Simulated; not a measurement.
# Sc2Ta3O: a trial structure relaxed, part 3 of 3

The task: take a trial cell of Sc2Ta3O to zero force and stress.

DFT PBE, scalar-relativistic, plane waves, PAW. The steps go on from the part before.

## (6) Full relaxation

The end of the coarse run is made exact in the group found at a tolerance of 0.06 Å and reduced to its primitive cell.

input.yaml reads:

```yaml
crystal:
  lattice:
    - [5.2471455837, 0.0, 0.0]
    - [-2.6235727918, 4.5441613728, 0.0]
    - [0.0, 0.0, 5.4262218862]
  atoms:
    - { symbol: Sc, position: [0.6666666667, 0.3333333333, 0.0] }
    - { symbol: Sc, position: [0.3333333333, 0.6666666667, 0.0] }
    - { symbol: Ta, position: [0.5, 0.5, 0.5] }
    - { symbol: Ta, position: [0.5, 0.0, 0.5] }
    - { symbol: Ta, position: [0.0, 0.5, 0.5] }
    - { symbol: O, position: [0.0, 0.0, 0.0] }
basis:
  ecutwfc: 420
kpoints:
  mp_grid: { grid: [12, 12, 8] }
hamiltonian:
  xc: pbe
scf:
  occupations: { method: gaussian, width: 0.1 }
output:
  forces: true
  stress: true
  eigenvalues: true
relax:
  adjacent_minimum: "off"
  f_tol: 0.01
  max_steps: 80
  cell: { stress_tol: 0.05 }
```

Started as:

```bash
dft run input.yaml --threads 1 --pin off --max-ram 2560MiB --backend cpu --events-out ev --progress --plain --runs-dir out
```

What it wrote:

```text
Warning: RAYON_NUM_THREADS=1 ignored (pool sized by the plan → 1); use --threads N
Engine: dft, x86_64-unknown-linux-gnu
Pseudopotentials: kind: paw
Pseudopotential: Sc, paw, valence charge 11, recommended cutoff 420 eV (normal), Sc.paw
Pseudopotential: Ta, paw, valence charge 13, recommended cutoff 420 eV (normal), Ta.paw
Pseudopotential: O, paw, valence charge 6, recommended cutoff 420 eV (normal), O.paw
Functional definition: PBE
  parameter kappa = 0.804
  parameter beta = 0.06672455060314922
  exchange = pbe_x(kappa = kappa, mu = beta*pi^2/3)
  correlation = pbe_c(beta = beta)
Crystal: 6 atoms, lattice volume = 129.382 Å³
Basis set: ecut = 420 eV, 2509 PW (Γ), exchange–correlation on 72×72×80 points (8 copies of the dense FFT grid, shifted against one another)
Bands: 41, of which v1, the nominal top of the filled ones, is band 34 counted from 1 (33 counted from 0)
Symmetry: 24 space group operations
Space group: P6/mmm (ITA 191), of the structure as read, at distance tolerance 5.1e-5 Å
k-points: 95 of 1152
Non-local potential: Sc, projectors of the file, l = 0: 3, l = 1: 2, l = 2: 3, l = 3: 1
Non-local potential: Ta, projectors of the file, l = 0: 3, l = 1: 2, l = 2: 2, l = 3: 1
Non-local potential: O, projectors of the file, l = 0: 2, l = 1: 2, l = 2: 1
PAW form: soft (Blöchl's): semilocal exchange-correlation on the pseudo side does not see the compensation charge
PAW one-centre angular grid: Sc, 590 points (default); XC on 64 Gauss nodes
PAW one-centre angular grid: Ta, 590 points (default); XC on 64 Gauss nodes
PAW one-centre angular grid: O, 110 points (default); XC on 64 Gauss nodes
Initial density: superposition of atomic densities (neutral atoms: chi_scale 0, normalization atom), corrected by the library's trained network
Initial wavefunctions: pseudopotential atomic-orbital guess
Functional: x = pbe(κ = 0.804, μ = 0.2195149727645171), c = pbe(β = 0.06672455060314922)
SCF iter   1: F=—  HF=-34627.654492 eV  |F-HF|=—  |Δ(HF+E_count)|=         —  Δρ=2.27e-2  dr2=7.22e-1  ethr=1.77e-3  ⟨swp⟩=6.2  Hψ=15887  notcnv=0
preconditioner: auto → Kerker (q_TF=auto, 2.445 Å⁻¹)  [metal: Δε(μ)=0.014 eV  Ē_g=3.910 eV  σ=0.100 eV  W_gap=0.08  n_scr=28 (ndim 8)  ℏωp=17.0 eV  f_vac=0.000  D(μ)=6.03/eV (n_scr^D=58)]
SCF iter   2: F=—  HF=-34627.590469 eV  |F-HF|=—  |Δ(HF+E_count)|=   6.40e-2  Δρ=8.78e-3  dr2=1.49e-1  ethr=1.08e-3  ⟨swp⟩=2.0  Hψ=4994  notcnv=0  defer=64
SCF iter   3: F=—  HF=-34627.575449 eV  |F-HF|=—  |Δ(HF+E_count)|=   1.50e-2  Δρ=1.61e-3  dr2=3.24e-3  ethr=2.23e-4  ⟨swp⟩=1.9  Hψ=3996  notcnv=0  defer=79
SCF iter   4: F=—  HF=-34627.575234 eV  |F-HF|=—  |Δ(HF+E_count)|=   2.15e-4  Δρ=3.22e-4  dr2=3.22e-4  ethr=4.83e-6  ⟨swp⟩=2.0  Hψ=5057  notcnv=0  defer=79
SCF iter   5: F=—  HF=-34627.575211 eV  |F-HF|=—  |Δ(HF+E_count)|=   2.24e-5  Δρ=1.28e-4  dr2=3.20e-5  ethr=4.81e-7  ⟨swp⟩=1.6  Hψ=3917  notcnv=0  defer=79
SCF iter   6: F=—  HF=-34627.575221 eV  |F-HF|=—  |Δ(HF+E_count)|=   1.02e-5  Δρ=4.31e-5  dr2=3.78e-6  ethr=4.77e-8  ⟨swp⟩=2.0  Hψ=5191  notcnv=0  defer=134
SCF iter   7: F=—  HF=-34627.575222 eV  |F-HF|=—  |Δ(HF+E_count)|=   6.59e-7  Δρ=1.09e-5  dr2=2.48e-7  ethr=5.64e-9  ⟨swp⟩=2.0  Hψ=4729  notcnv=0  defer=137
SCF iter   8: F=-34627.575222 eV  HF=-34627.575222 eV  |F-HF|=1.00e-9  |Δ(HF+E_count)|=   1.00e-7  Δρ=3.32e-6  dr2=2.63e-8  ethr=1.49e-10  ⟨swp⟩=10.5  Hψ=15058  notcnv=0
SCF 1 converged in 8 iterations: F = -34627.575222 eV  dr2 = 2.63e-8
relax step   1: F+E_penalty+E_count = -34627.57522222 eV  Δ(F+E_penalty+E_count) = +0.000e0 eV  max|allowed force component| = 9.252e-18 eV/Å  Δτ_max = 0.0000 Å  P = +0.215 GPa  Ω = 129.382 Å³  (8 SCF iters, dr2 threshold 1.00e-7 eV, accepted)
Crystal: 6 atoms, lattice volume = 130.006 Å³
Basis set: ecut = 420 eV, 2545 PW (Γ), exchange–correlation on 72×72×80 points (8 copies of the dense FFT grid, shifted against one another)
Initial density: handed on by an earlier stage of this run
Initial wavefunctions: those handed on with the density
iter 1 solved again at ethr=1.72e-5 eV; its pass at ethr=3.10e-3 eV (dr2=1.16e-2 eV) is discarded
SCF iter   1: F=—  HF=-34627.575696 eV  |F-HF|=—  |Δ(HF+E_count)|=         —  Δρ=2.15e-3  dr2=1.17e-2  ethr=1.72e-5  ⟨swp⟩=1.0  Hψ=15252  notcnv=0
preconditioner: auto → Kerker (q_TF=auto, 2.443 Å⁻¹)  [metal: Δε(μ)=0.006 eV  Ē_g=3.891 eV  σ=0.100 eV  W_gap=0.03  n_scr=28 (ndim 8)  ℏωp=16.9 eV  f_vac=0.000  D(μ)=6.05/eV (n_scr^D=58)]
SCF iter   2: F=—  HF=-34627.575014 eV  |F-HF|=—  |Δ(HF+E_count)|=   6.82e-4  Δρ=8.87e-4  dr2=2.60e-3  ethr=1.72e-5  ⟨swp⟩=1.0  Hψ=3895  notcnv=0
SCF iter   3: F=—  HF=-34627.574776 eV  |F-HF|=—  |Δ(HF+E_count)|=   2.38e-4  Δρ=1.69e-4  dr2=9.14e-5  ethr=3.88e-6  ⟨swp⟩=1.1  Hψ=3903  notcnv=0
SCF iter   4: F=—  HF=-34627.574772 eV  |F-HF|=—  |Δ(HF+E_count)|=   4.32e-6  Δρ=5.21e-5  dr2=4.85e-6  ethr=1.36e-7  ⟨swp⟩=2.0  Hψ=5176  notcnv=0
SCF iter   5: F=—  HF=-34627.574772 eV  |F-HF|=—  |Δ(HF+E_count)|=   1.09e-7  Δρ=1.36e-5  dr2=3.88e-7  ethr=7.25e-9  ⟨swp⟩=2.0  Hψ=5155  notcnv=0
SCF iter   6: F=-34627.574772 eV  HF=-34627.574772 eV  |F-HF|=2.71e-9  |Δ(HF+E_count)|=   1.56e-8  Δρ=3.85e-6  dr2=3.14e-8  ethr=2.44e-10  ⟨swp⟩=6.6  Hψ=14701  notcnv=0
SCF 2 converged in 6 iterations: F = -34627.574772 eV  dr2 = 3.14e-8
relax step   2: F+E_penalty+E_count = -34627.57477183 eV  Δ(F+E_penalty+E_count) = +4.504e-4 eV  max|allowed force component| = 4.626e-18 eV/Å  Δτ_max = 0.0000 Å  P = -0.203 GPa  Ω = 130.006 Å³  energy of the carried Pulay correction = -4.853e-4 eV  (6 SCF iters, dr2 threshold 1.64e-7 eV, accepted)
Crystal: 6 atoms, lattice volume = 129.699 Å³
Basis set: ecut = 420 eV, 2533 PW (Γ), exchange–correlation on 72×72×80 points (8 copies of the dense FFT grid, shifted against one another)
iter 1 solved again at ethr=4.39e-6 eV; its pass at ethr=3.10e-3 eV (dr2=2.94e-3 eV) is discarded
SCF iter   1: F=—  HF=-34627.575430 eV  |F-HF|=—  |Δ(HF+E_count)|=         —  Δρ=1.10e-3  dr2=2.95e-3  ethr=4.39e-6  ⟨swp⟩=1.0  Hψ=15193  notcnv=0
preconditioner: auto → Kerker (q_TF=auto, 2.444 Å⁻¹)  [metal: Δε(μ)=0.009 eV  Ē_g=3.890 eV  σ=0.100 eV  W_gap=0.05  n_scr=28 (ndim 8)  ℏωp=16.9 eV  f_vac=0.000  D(μ)=5.98/eV (n_scr^D=58)]
SCF iter   2: F=—  HF=-34627.575264 eV  |F-HF|=—  |Δ(HF+E_count)|=   1.66e-4  Δρ=4.56e-4  dr2=6.54e-4  ethr=4.39e-6  ⟨swp⟩=1.0  Hψ=3895  notcnv=0
SCF iter   3: F=—  HF=-34627.575206 eV  |F-HF|=—  |Δ(HF+E_count)|=   5.81e-5  Δρ=8.41e-5  dr2=2.32e-5  ethr=9.77e-7  ⟨swp⟩=1.1  Hψ=3902  notcnv=0
SCF iter   4: F=—  HF=-34627.575209 eV  |F-HF|=—  |Δ(HF+E_count)|=   3.30e-6  Δρ=2.61e-5  dr2=1.20e-6  ethr=3.46e-8  ⟨swp⟩=2.0  Hψ=5169  notcnv=0
iter 5 did not close the SCF: its close was put off for the readings that it lacked (scf_convergence_deferred on its scf_iter line)
SCF iter   5: F=-34627.575209 eV  HF=-34627.575209 eV  |F-HF|=3.21e-8  |Δ(HF+E_count)|=   3.32e-8  Δρ=6.33e-6  dr2=8.61e-8  ethr=1.78e-9  ⟨swp⟩=2.0  Hψ=5149  notcnv=0
SCF iter   6: F=-34627.575209 eV  HF=-34627.575209 eV  |F-HF|=1.09e-9  |Δ(HF+E_count)|=   6.31e-9  Δρ=1.90e-6  dr2=8.24e-9  ethr=1.28e-10  ⟨swp⟩=2.9  Hψ=12936  notcnv=0
SCF 3 converged in 6 iterations: F = -34627.575209 eV  dr2 = 8.24e-9
relax step   3: F+E_penalty+E_count = -34627.57520932 eV  Δ(F+E_penalty+E_count) = -4.375e-4 eV  max|allowed force component| = 2.082e-17 eV/Å  Δτ_max = 0.0000 Å  P = -0.001 GPa  Ω = 129.699 Å³  energy of the carried Pulay correction = -2.460e-4 eV  (6 SCF iters, dr2 threshold 1.15e-7 eV, accepted)
Initial wavefunctions: pseudopotential atomic-orbital guess (no wavefunctions were taken with the density)
iter 1 solved again at ethr=3.62e-6 eV; its pass at ethr=3.10e-3 eV (dr2=2.43e-3 eV) is discarded
SCF iter   1: F=—  HF=-34627.575335 eV  |F-HF|=—  |Δ(HF+E_count)|=         —  Δρ=1.04e-4  dr2=3.63e-7  ethr=3.62e-6  ⟨swp⟩=2.7  Hψ=24361  notcnv=0
eigensolver tolerance schedule: the retry pair's looser diagonalisation over-reported the residual by 6691.72 of it (diagonalisation noise at an unbounded share of the residual, at the tolerance the schedule requests for it); recorded, not acted on — ethr = c·dr2/N_el stays at c = 1.0e-1
preconditioner: auto → Kerker (q_TF=auto, 2.444 Å⁻¹)  [metal: Δε(μ)=0.015 eV  Ē_g=3.893 eV  σ=0.100 eV  W_gap=0.08  n_scr=28 (ndim 8)  ℏωp=16.9 eV  f_vac=0.000  D(μ)=5.99/eV (n_scr^D=58)]
SCF iter   2: F=—  HF=-34627.575427 eV  |F-HF|=—  |Δ(HF+E_count)|=   9.20e-5  Δρ=5.26e-5  dr2=8.87e-8  ethr=5.41e-10  ⟨swp⟩=3.3  Hψ=7497  notcnv=0
SCF iter   3: F=—  HF=-34627.575455 eV  |F-HF|=—  |Δ(HF+E_count)|=   2.77e-5  Δρ=5.87e-6  dr2=3.62e-9  ethr=1.32e-10  ⟨swp⟩=2.0  Hψ=4988  notcnv=0
SCF iter   4: F=—  HF=-34627.575455 eV  |F-HF|=—  |Δ(HF+E_count)|=   3.31e-7  Δρ=5.64e-7  dr2=6.24e-10  ethr=5.40e-12  ⟨swp⟩=2.0  Hψ=4892  notcnv=0
SCF iter   5: F=—  HF=-34627.575455 eV  |F-HF|=—  |Δ(HF+E_count)|=  2.18e-11  Δρ=2.19e-7  dr2=1.13e-10  ethr=1.00e-12  ⟨swp⟩=2.1  Hψ=4588  notcnv=0
SCF iter   6: F=-34627.575455 eV  HF=-34627.575455 eV  |F-HF|=7.28e-12  |Δ(HF+E_count)|=  5.09e-11  Δρ=4.40e-8  dr2=6.48e-12  ethr=1.00e-12  ⟨swp⟩=5.8  Hψ=13033  notcnv=0
SCF 4 converged in 6 iterations: F = -34627.575455 eV  dr2 = 6.48e-12
relax step   4: F+E_penalty+E_count = -34627.57545541 eV  Δ(F+E_penalty+E_count) = -2.461e-4 eV  max|allowed force component| = 1.850e-17 eV/Å  Δτ_max = 0.0000 Å  P = +0.001 GPa  Ω = 129.699 Å³  stress off target by 8.94e-3 GPa  SCF on the basis re-selected at this cell (its energy is not comparable with the rows above)  (6 SCF iters)
basis re-selected at this cell: Δ(F+E_penalty+E_count) = -2.461e-4 eV, ΔP = +0.003 GPa vs the last step (what re-selecting the basis moved, of the pressure what is left beyond the Pulay correction that the steps carried, after the strain that the cell walked since its last selection, with what the two solves' SCF thresholds leave and, on support functions, any second-order correction that the steps lacked; it is no measure of the basis error at this ecutwfc). This SCF's stress stands 8.94e-3 GPa from its target on what of the cell is left free (relax.cell.stress_tol is 5.00e-2 GPa) and its largest allowed force component is 1.85e-17 eV/Å (relax.f_tol is 1.00e-2 eV/Å): within both
SCF converged after 6 iterations
Free energy (F): -34627.575455 eV
Harris-Foulkes:  -34627.575455 eV  (|F-HF|=7.28e-12)
Internal energy: -34627.545500 eV  (E = F + TS)
E sigma→0 (E₀):  -34627.560478 eV
Entropy (-TS):   -0.029956 eV (-4.993 meV/atom)
Fermi energy:    10.907674 eV
--- Per-component energies (eV) ---
  E_band       = -892.760027
  E_kinetic    = 1785.119560
  E_local      = -4719.119515  (includes V_loc(G=0)·N_el)
  E_nonlocal   = 265.118974
  E_hartree    = 1668.568190
  E_xc         = -931.822877
  E_vxc        = -956.618363  (∫ρ·V_xc dr)
  E_paw        = -27257.694711  (= ΣΔE_a)
  E_vpaw       = -604.399736  (= ΣTr[D̂ρ^β])
  E_aug_tail   = 0.002683  (compensation charges beyond the density's cutoff)
  E_ewald      = -5437.717803
  E_smearing   = -0.029956  (= −TS)
  E_closure    = -0.000000  (closes the sum)
  Σ components = -34627.575455   (vs F -34627.575455, Δ=0.00e0)
--- Forces (eV/Å), atoms counted from 1 ---
  atom   1  Sc     0.00000000    -0.00000000     0.00000000
  atom   2  Sc    -0.00000000     0.00000000     0.00000000
  atom   3  Ta     0.00000000     0.00000000     0.00000000
  atom   4  Ta     0.00000000     0.00000000     0.00000000
  atom   5  Ta     0.00000000     0.00000000     0.00000000
  atom   6  O      0.00000000     0.00000000     0.00000000
  max |Σ_I F_I| component: 6.31e-30 eV/Å
--- Stress (GPa, compression-positive) ---
        0.006677      -0.000000       0.000000
        0.000000       0.006677       0.000000
        0.000000       0.000000      -0.008937
  P = ⅓ Tr σ = 0.0015 GPa (0.015 kbar)
--- Band table (eV; the first three rows and the last of 95) ---
  k-point 0: bands = ["-56.3403", "-56.1279", "-56.1279", "-38.6934", "-38.6230", "-24.1115", "-23.4099", "-23.4099", "-22.9117", "-22.5936", "-22.5936", "-22.3415", "-21.9285", "-21.9285", "-17.4858", "-17.4858", "-17.2144", "-17.2144", "-17.1793", "-17.1330", "-5.2326", "4.7705", "7.6282", "8.2341", "8.5338", "8.5338", "8.5798", "8.5798", "8.9060", "9.1359", "10.0709", "10.0709", "10.7049", "10.7049", "11.6923", "11.6923", "11.8564", "11.9043", "12.5560", "13.4007", "13.4007"]
  k-point 1: bands = ["-56.3403", "-56.1279", "-56.1279", "-38.6935", "-38.6230", "-24.1121", "-23.4099", "-23.4099", "-22.9098", "-22.5940", "-22.5940", "-22.3415", "-21.9285", "-21.9285", "-17.4849", "-17.4849", "-17.2146", "-17.2146", "-17.1834", "-17.1313", "-5.2319", "4.8228", "7.6301", "8.0916", "8.4891", "8.4891", "8.5594", "8.5594", "8.7772", "9.3350", "10.1859", "10.1859", "10.6345", "10.6345", "11.7586", "11.7586", "11.7966", "12.1622", "12.3440", "13.3482", "13.3482"]
  k-point 2: bands = ["-56.3403", "-56.1279", "-56.1279", "-38.6936", "-38.6230", "-24.1134", "-23.4098", "-23.4098", "-22.9053", "-22.5949", "-22.5949", "-22.3415", "-21.9285", "-21.9285", "-17.4828", "-17.4828", "-17.2150", "-17.2150", "-17.1930", "-17.1273", "-5.2301", "4.9539", "7.6239", "7.8026", "8.3966", "8.3966", "8.5089", "8.5089", "8.7126", "9.6054", "10.4714", "10.4714", "10.5134", "10.5134", "11.3591", "11.8580", "11.8580", "12.0450", "12.9258", "13.2048", "13.2048"]
  k-point 94: bands = ["-56.2349", "-56.2349", "-56.1277", "-38.6585", "-38.6585", "-23.3304", "-23.3304", "-23.1851", "-22.7498", "-22.7498", "-22.6421", "-22.6421", "-22.5971", "-22.2000", "-17.5129", "-17.3488", "-17.3488", "-17.1828", "-17.1632", "-17.1632", "-5.2119", "8.0577", "8.0577", "8.1054", "8.1054", "8.3674", "9.1269", "9.1269", "10.0322", "10.0909", "10.3835", "10.3835", "10.4699", "11.0051", "11.0051", "11.5007", "11.5685", "11.5685", "11.8959", "12.4418", "12.4418"]
--- Relaxed structure (3 steps of the walk, 3 accepted, 1 SCFs on fresh bases) ---
  F+E_penalty+E_count = -34627.57545541 eV   max|allowed force component| = 1.850e-17 eV/Å   (the final SCF, on the basis selected at the relaxed cell)
  cell:  # Å, volume = 129.6991 Å³
    - [5.252476380597431, -2.8896837270560443e-11, 0.0]
    - [-2.62623819027369, 4.548777978389565, 0.0]
    - [0.0, 0.0, 5.428478228236401]
  atoms:
    - { symbol: Sc, position: [0.6666666666666667, 0.33333333333333337, 0.0] }
    - { symbol: Sc, position: [0.3333333333333334, 0.6666666666666669, 0.0] }
    - { symbol: Ta, position: [0.5, 0.5, 0.5] }
    - { symbol: Ta, position: [0.5, -4.0389678347315804e-28, 0.5] }
    - { symbol: Ta, position: [5.551115123125783e-17, 0.5, 0.5] }
    - { symbol: O, position: [-4.2944267352582405e-36, -1.32445364117435e-36, 0.0] }
```

It took 3.3 min on 1 thread of Intel Xeon at 2.70GHz, shared host; peak memory 0.69 GiB.

Relaxation path:

| step | E - E(step 1) (eV/cell) | largest force component (eV/Å) | pressure (GPa) | volume (Å³) |
| --- | --- | --- | --- | --- |
| 1 | 0.0000 | 0.0000 | 0.22 | 129.38 |
| 2 | 0.0004 | 0.0000 | -0.20 | 130.01 |
| 3 | 0.0000 | 0.0000 | 0.00 | 129.70 |
| 4 | -0.0002 | 0.0000 | 0.00 | 129.70 |

Step 1 is the start. Step 4 repeats the geometry before it on a plane-wave basis chosen anew for that cell, so its energy need not be comparable with the rows above.

|  | before | after | change |
| --- | --- | --- | --- |
| a (Å) | 5.247 | 5.252 | +0.1 % |
| b (Å) | 5.247 | 5.252 | +0.1 % |
| c (Å) | 5.426 | 5.428 | 0.0 % |
| volume (Å³/atom) | 21.56 | 21.62 | +0.2 % |
| shortest distance (Å) | 2.624 | 2.626 | +0.1 % |
| space group (0.01 Å) | P6/mmm | P6/mmm | same |

The run keeps the 24 symmetry operations of the start, so it could not have lowered the symmetry.

## (7) A run with other settings

input.yaml reads:

```yaml
crystal:
  lattice:
    - [5.2524763806, 0.0, 0.0]
    - [-2.6262381903, 4.5487779784, 0.0]
    - [0.0, 0.0, 5.4284782282]
  atoms:
    - { symbol: Sc, position: [0.6666666667, 0.3333333333, 0.0] }
    - { symbol: Sc, position: [0.3333333333, 0.6666666667, 0.0] }
    - { symbol: Ta, position: [0.5, 0.5, 0.5] }
    - { symbol: Ta, position: [0.5, 0.0, 0.5] }
    - { symbol: Ta, position: [0.0, 0.5, 0.5] }
    - { symbol: O, position: [0.0, 0.0, 0.0] }
basis:
  ecutwfc: 420
kpoints:
  mp_grid: { grid: [12, 12, 8] }
hamiltonian:
  xc: pbe
  hubbard: { sites: [{ species: Sc, l: f, u_eff: 30.0 }] }
scf:
  occupations: { method: gaussian, width: 0.1 }
  max_iter: 60
output:
  forces: true
  eigenvalues: true
  stress: true
```

Started as:

```bash
dft run input.yaml --threads 1 --pin off --max-ram 2560MiB --backend cpu --events-out ev --progress --plain --runs-dir out
```

What it wrote:

```text
Error: inconsistent input (hamiltonian.hubbard.sites[].l, hamiltonian.hubbard.sites[].shell): the file of Sc doesn't list 4f, and it can't be added: PBE doesn't bind the shell 4f of the free atom, whose level lies at +1.03 eV. Type an atom or ion with it (hamiltonian.pseudopotentials.projection_atoms), take another file or name another shell
```

Run time: 0.39 s. Hardware: 1 thread of Intel Xeon at 2.70GHz, shared host; peak memory 0.088 GiB.

## (8) What went wrong

Nothing was computed: the input was turned down at the start. Its message: «inconsistent input (hamiltonian.hubbard.sites[].l, hamiltonian.hubbard.sites[].shell): the file of Sc doesn't list 4f, and it can't be added: PBE doesn't bind the shell 4f of the free atom, whose level lies at +1.03 eV ...»

The suspect setting: hamiltonian.hubbard.sites is [{species: Sc, l: f, u_eff: 30.0}]. U was placed on a shell that is absent, full or empty, where it has nothing to correct.

Fix: delete hamiltonian.hubbard.sites.

## (9) Results

This closing draws on all 3 parts. Changes of volume or cell count from the first structure of part 1.

| quantity | value |
| --- | --- |
| symmetry at the end (tolerance 0.05 Å) | space group P6/mmm (No. 191) |
| conventional cell | a = 5.252 Å, b = 5.252 Å, c = 5.428 Å, α = 90.00°, β = 90.00°, γ = 120.00° |
| volume | 21.62 Å³/atom |
| energy over the elements (uncorrected; H, N, O, F and Cl as molecules) | +0.96 eV/atom |
| gap on the mesh | none (metal) |

In words: The space group P6/mmm (No. 191) is kept, and the volume per atom grows by 28.7 % from the first guess. The formation energy is positive, so the separate elements lie lower. No finished test with a distortion of lower symmetry is shown, so the end may be a saddle point. The runs treat Ta without spin-orbit coupling. Other magnetic orders were not searched.
